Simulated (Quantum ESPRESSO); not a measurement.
InAg:

```
In Ag
1.0
     3.46479    0.00000    0.00000
     0.00000    3.46479    0.00000
     0.00000    0.00000    3.46479
In Ag
1 1
Direct
  0.50000 0.50000 0.50000
  0.00000 0.00000 0.00000
```

The cell comes from a database or a generator and needn't be the stable form of this composition.

* Program: Quantum ESPRESSO 7.5
* Task: phonons
* Functional: LDA
* Potentials or basis: GBRV 1.5 LDA
* Cutoff: 762 eV
* Density cutoff: 6095 eV
* k mesh: 8 × 8 × 8
* Occupations: cold, width 0.2 eV
* Spin: no spin polarisation
* Form of the LDA correlation: PZ81
* Mixing beta: 0.5
* Most SCF iterations: 120
* SCF threshold: 4e-10 Ry

The cell and the atoms were relaxed first, to 18.96 Å³/atom (a = 3.359 Å, b = 3.359 Å, c = 3.359 Å, α = 90.00°, β = 90.00°, γ = 90.00°), and the response was taken there.

Task: Which optical modes does the crystal have at the zone centre, and which show in infrared and Raman spectra?

Result: The optical modes are T1u. Infrared active: T1u. None is Raman active.

Optical modes at Γ, degenerate ones joined:
```csv
cm⁻¹,components,symmetry,active in
114,3,T1u,IR
```

Caveat: the mesh is thin for the phonons of a metal.

The LDA phonon run behind this needed 8.4 min of wall time on one thread of Arm Neoverse V1. The host was shared, so the time is rough.
